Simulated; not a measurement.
# CuPt7: bonding charge in real space

For CuPt7 at its listed geometry, this session asks how the density differs from that of free atoms, which states sit where, where a hole goes and how compression changes the bonding charge.

Computed with an electronic-structure code (DFT PBE, scalar-relativistic, plane waves, PAW, unless a step's input says otherwise).

### 1 The starting structure

Symmetry: Fm-3m, No. 225, cubic system. Conventional cell: a = 7.789 Å, b = 7.789 Å, c = 7.789 Å, α = 90.00°, β = 90.00°, γ = 90.00°. Cu (site symmetry m-3m) is surrounded by 12 Pt at 2.75 Å. Pt (site symmetry m-3m) has 12 Pt at 2.75 Å as nearest neighbours. Around Pt (site symmetry mmm) lie 2 Cu at 2.75 Å and 10 Pt at 2.75 Å.

Structure file:

```cif
data_structure
_symmetry_space_group_name_H-M 'Fm-3m'
_symmetry_Int_Tables_number 225
_cell_length_a 7.7891
_cell_length_b 7.7891
_cell_length_c 7.7891
_cell_angle_alpha 90.000
_cell_angle_beta 90.000
_cell_angle_gamma 90.000
_cell_volume 472.57
loop_
_atom_site_label
_atom_site_type_symbol
_atom_site_symmetry_multiplicity
_atom_site_Wyckoff_symbol
_atom_site_fract_x
_atom_site_fract_y
_atom_site_fract_z
_atom_site_occupancy
Cu1 Cu 4 a 0.00000 0.00000 0.00000 1
Pt1 Pt 4 b 0.50000 0.00000 0.00000 1
Pt2 Pt 24 d 0.00000 0.75000 0.75000 1
```

The structure comes from the Crystallography Open Database.

### 2 The base run

Contents of input.yaml:

```yaml
crystal:
  lattice:
    - [0.0, 3.89455, 3.89455]
    - [3.89455, 0.0, 3.89455]
    - [3.89455, 3.89455, 0.0]
  atoms:
    - { symbol: Cu, position: [0.0, 0.0, 0.0] }
    - { symbol: Pt, position: [0.5, 0.5, 0.5] }
    - { symbol: Pt, position: [0.5, 0.0, 0.0] }
    - { symbol: Pt, position: [0.5, 0.0, 0.5] }
    - { symbol: Pt, position: [0.0, 0.5, 0.5] }
    - { symbol: Pt, position: [0.0, 0.5, 0.0] }
    - { symbol: Pt, position: [0.5, 0.5, 0.0] }
    - { symbol: Pt, position: [0.0, 0.0, 0.5] }
basis:
  ecutwfc: 420
  fft_grid_basis: typed
kpoints:
  mp_grid: { grid: [8, 8, 8] }
hamiltonian:
  xc: pbe
  pseudopotentials: { kind: paw }
scf:
  occupations: { method: gaussian, width: 0.05 }
output:
  forces: true
  stress: true
  eigenvalues: true
  bader: true
  write_density: true
  volumetric_format: npy
  elf: true
```

Started as:

```console
$ dft run input.yaml --threads 2 --pin off --max-ram 4096MiB --backend cpu --events-out ev --progress --plain --runs-dir out
```

What it wrote, shortened:

```text
Warning: RAYON_NUM_THREADS=2 ignored (pool sized by the plan → 2); use --threads N
[...]
Pseudopotentials: kind: paw
Pseudopotential: Cu, paw, valence charge 19, recommended cutoff 420 eV (normal), Cu.paw
Pseudopotential: Pt, paw, valence charge 18, recommended cutoff 420 eV (normal), Pt.paw
Functional definition: PBE
[...]
Crystal: 8 atoms, lattice volume = 118.141 Å³
Basis set: ecut = 420 eV, 2277 PW (Γ), exchange–correlation on 80×80×80 points (8 copies of the dense FFT grid, shifted against one another)
Bands: 87, of which v1, the nominal top of the filled ones, is band 73 counted from 1 (72 counted from 0)
Symmetry: 48 space group operations
Space group: Fm-3m (ITA 225), of the structure as read, at distance tolerance 4.9e-5 Å
[...]
  atom   6  Pt     0.00000000    -0.00000000     0.00000000
  atom   7  Pt     0.00000000    -0.00000000    -0.00000000
  atom   8  Pt     0.00000000    -0.00000000     0.00000000
[...]
--- Stress (GPa, compression-positive) ---
        7.728327       0.000000       0.000000
        0.000000       7.728327       0.000000
       -0.000000      -0.000000       7.728327
  P = ⅓ Tr σ = 7.7283 GPa (77.283 kbar)
--- Band table (eV; the first three rows and the last of 29) ---
[...]
--- Bader charges: 8 sites ---
  site symbol  charge [e]  shift [e]
     0     Cu      0.4519     0.0036
     1     Pt     -0.0032     0.0000
     2     Pt     -0.0748     0.0006
     3     Pt     -0.0748     0.0006
     4     Pt     -0.0748     0.0006
     5     Pt     -0.0748     0.0006
     6     Pt     -0.0748     0.0006
     7     Pt     -0.0748     0.0006
  estimated error of the sums over rays = 2.5e-4 e
```

It took 53 s on 2 threads of Arm Neoverse N1, shared host; peak memory 0.56 GiB.

### 3 The fields of the base run

Axes a, b and c in the maps are those of this run's conventional cell (a, b, c = 7.789, 7.789, 7.789 Å).

Density in a lattice plane of the grid's cell (edges 7.79 and 7.79 Å, at 0.000 of the third edge), which holds Cu and Pt.

Ten even steps from '0' (0.14 e/Å³) to '9' (69.31 e/Å³):
```
210000000000100000000001
000000000000000000000000
000000000000000000000000
000000100000000000100000
000001110000000001110000
000000100000000000100000
000000000000000000000000
000000000000000000000000
100000000001210000000000
110000000003930000000001
100000000001210000000000
000000000000000000000000
000000000000000000000000
000000100000000000100000
000001110000000001110000
000000100000000000100000
000000000000000000000000
000000000000000000000000
210000000000100000000001
930000000001110000000003
```
Columns run along the first of these edges and rows up along the second, over one cell in 24 and 20 even steps from the bottom left corner. Atoms in the plane (fractional): Cu at (0.00, 0.00), Cu at (0.50, 0.50), Pt at (0.00, 0.50), Pt at (0.50, 0.00), Pt at (0.25, 0.75), Pt at (0.75, 0.25), Pt at (0.25, 0.25), Pt at (0.75, 0.75).

ELF in the same plane.

Ten even steps from '0' (0.13) to '9' (0.96):
```
520000001246664210000002
000011111123432111111000
000124432111111123442100
001256664210001246665210
001256665210001256665210
001246665210001256664210
111123442100000124432111
432111111000000011111123
664210000002520000001246
665210000016961000001256
664210000002520000001246
432111111000000011111123
111123442100000124432111
001246665210001256664210
001256665210001256665210
001256664210001246665210
000124432111111123442100
000011111123432111111000
520000001246664210000002
961000001256665210000016
```
Columns run along the first of these edges and rows up along the second, over one cell in 24 and 20 even steps from the bottom left corner. Atoms in the plane (fractional): Cu at (0.00, 0.00), Cu at (0.50, 0.50), Pt at (0.00, 0.50), Pt at (0.50, 0.00), Pt at (0.25, 0.75), Pt at (0.75, 0.25), Pt at (0.25, 0.25), Pt at (0.75, 0.75).

Both are smooth fields of the valence electrons: close to the nuclei they are not physical.

The reference for the deformation density is the superposition of neutral spherical atoms (taken from a run stopped after its first cycle, not shown).

Deformation density: the crystal less neutral atoms. These are valence pseudo-densities (PAW): inside the atomic spheres they are not the true ones.

Deformation density in a lattice plane of the grid's cell (edges 5.51 and 5.51 Å, at 0.000 of the third edge), which holds Cu and Pt.

Values in 10⁻³ e/Å³, 12 rows by 12 columns:
```
-135.77 -121.35  -32.78   25.14   27.21  -82.28 -126.34 -118.97  -86.93   25.23   25.45  -33.96
  -8.13  -32.78   -8.13   25.45   40.41   28.40  -61.61  -99.24  -61.61   28.40   40.41   25.45
  35.29   25.14   25.45   35.90   27.21   28.21   50.96   27.63   28.27   52.35   28.40   25.23
  11.84   27.21   40.41   27.21   11.84  -86.93  -61.61   28.27   46.97   28.27  -61.61  -86.93
 101.04  -82.28   28.40   28.21  -86.93   61.29 -126.34  -89.14   28.27   27.63  -99.24 -118.97
 -47.82 -126.34  -61.61   50.96  -61.61 -126.34  -47.82 -126.34  -61.61   50.96  -61.61 -126.34
 101.04 -118.97  -99.24   27.63   28.27  -89.14 -126.34   61.29  -86.93   28.21   28.40  -82.28
  11.84  -86.93  -61.61   28.27   46.97   28.27  -61.61  -86.93   11.84   27.21   40.41   27.21
  35.29   25.23   28.40   52.35   28.27   27.63   50.96   28.21   27.21   35.90   25.45   25.14
  -8.13   25.45   40.41   28.40  -61.61  -99.24  -61.61   28.40   40.41   25.45   -8.13  -32.78
-135.77  -33.96   25.45   25.23  -86.93 -118.97 -126.34  -82.28   27.21   25.14  -32.78 -121.35
-578.61 -135.77   -8.13   35.29   11.84  101.04  -47.82  101.04   11.84   35.29   -8.13 -135.77
```
Columns run along the first of these edges and rows up along the second, over one cell in 12 and 12 even steps from the bottom left corner. Atoms in the plane (fractional): Cu at (0.00, 0.00), Pt at (0.50, 1.00), Pt at (0.50, 0.50), Pt at (0.00, 0.50).

> Describe the bonding charge.

Cu–Pt (2.75 Å): Δρ is +0.04 e/Å³ at the midpoint.
Pt–Pt (2.75 Å): Δρ is +0.05 e/Å³ at the midpoint.
The rearranged charge, half the integral of |Δρ|, is about 0.30 e an atom.
Bader charges: Cu +0.45 and Pt −0.07 to 0.00 e.

> Metal or insulator at this level?

It is metallic at this level of theory.

### 4 Energy-resolved densities and projections

The windows are set from the levels of the base run, in eV from its Fermi level.

input.yaml, as its differences from that of step 2:

```diff
@@ -24,9 +24,26 @@
   occupations: { method: gaussian, width: 0.05 }
+  n_extra_bands: 8
 output:
   forces: true
-  stress: true
+  stress: false
   eigenvalues: true
-  bader: true
-  write_density: true
+  bader: false
+  write_density: false
   volumetric_format: npy
-  elf: true
+  band_densities:
+    - { e_range: [-0.25, 0.25] }
+    - { e_range: [-1.2, 0.0] }
+    - { e_range: [0.0, 1.2] }
+    - { e_range: [-10.08, -6.7] }
+    - { e_range: [-6.7, -3.35] }
+  dos:
+    e_range: [-30, 8]
+    de: 0.02
+    method: { smearing: { sigma: 0.03, scheme: gaussian } }
+    projected: { site_lists: { Cu: [Cu], Pt: [Pt] } }
+checkpoint:
+  read: start.run
+  write: ck
+  compress: false
+  write_wavefunctions: false
+  write_every: 100000
```

Started as:

```console
$ dft run input.yaml --threads 2 --pin off --max-ram 4096MiB --backend cpu --events-out ev --progress --plain --runs-dir out
```

What it wrote, shortened:

```text
Warning: RAYON_NUM_THREADS=2 ignored (pool sized by the plan → 2); use --threads N
scf.n_extra_bands = 8 over 73 filled bands (N_el = 145.0): the run solves 81 bands
[...]
Pseudopotentials: kind: paw
Pseudopotential: Cu, paw, valence charge 19, recommended cutoff 420 eV (normal), Cu.paw
Pseudopotential: Pt, paw, valence charge 18, recommended cutoff 420 eV (normal), Pt.paw
Functional definition: PBE
[...]
Crystal: 8 atoms, lattice volume = 118.141 Å³
[...]
--- Band densities, each state counted as filled ---
  window                                       electrons  max residual (eV)  cut levels
  e_range: [-0.25, 0.25]                        4.750000             9.1e-5           0
  e_range: [-1.2, 0]                           14.070312             2.6e-6           0
  e_range: [0, 1.2]                             5.707031             2.6e-6           0
  e_range: [-10.08, -6.7]                       5.031250             1.4e-6           0
  e_range: [-6.7, -3.35]                       34.769531             1.0e-6           0
```

Wall time 24 s (2 threads of Arm Neoverse N1, shared host); peak memory 0.56 GiB.

| window (eV from the Fermi level) | what it holds | electrons a cell | main Löwdin character |
| --- | --- | --- | --- |
| −10.1 to −6.7 eV | the lower third of the occupied valence band | 5.03 | Pt 6s (55 %) and Pt 5d (35 %) |
| −6.7 to −3.4 eV | the middle third of the occupied valence band | 34.77 | Pt 5d (90 %) |
| −1.2 to 0.0 eV | the filled states just under the Fermi level | 14.07 | Pt 5d (80 %) and Cu 3d (20 %) |
| −0.25 to +0.25 eV | the states at the Fermi level | 4.75 | Pt 5d (95 %) |
| 0.0 to +1.2 eV | the empty states just over the Fermi level | 5.71 | Pt 5d (85 %) and Pt 6s (10 %) |

Density of the states at the Fermi level, scaled to one electron a cell, in a lattice plane of the grid's cell (edges 5.51 and 5.51 Å, at 0.000 of the third edge), which holds Cu and Pt.

Ten even steps from ' ' (0.37 × 10⁻³ per Å³) to '@' (122.62 × 10⁻³ per Å³):
```
====::              ..--====--::..            ::
  ..                ..--==--==--::              
                      ..::::::::..              
                                                
                                                
                                                
                    ..::::..            ..::::..
  ....          ......--==::..          ..--==::
::::--..        ..--::--==--::..        ..--==--
======--..      ..--==========--..      ..--====
::--==--..        ..::--==--::--..        ..--::
  ::==--..          ..::==--......          ....
  ..::::..            ..::::..                  
                                                
                                                
                                                
                ..::::::::..                    
                ::--==--==--..                ..
==::            ..::--====--..              ::==
@@**..              ..--==--..              ..**
```
Columns run along the first of these edges and rows up along the second, over one cell in 24 and 20 even steps from the bottom left corner. Atoms in the plane (fractional): Cu at (0.00, 0.00), Pt at (0.50, 1.00), Pt at (0.50, 0.50), Pt at (0.00, 0.50).

Projected on a minimal set of atomic orbitals (Löwdin), they are Pt 5d (95 %). In space (atomic cells sized by Bader volumes) the density divides as Pt over 95 % and Cu little. It nearly vanishes midway along Cu–Pt contacts. It nearly vanishes midway along Pt–Pt contacts. 

(Part 1 of 3 ends here.)
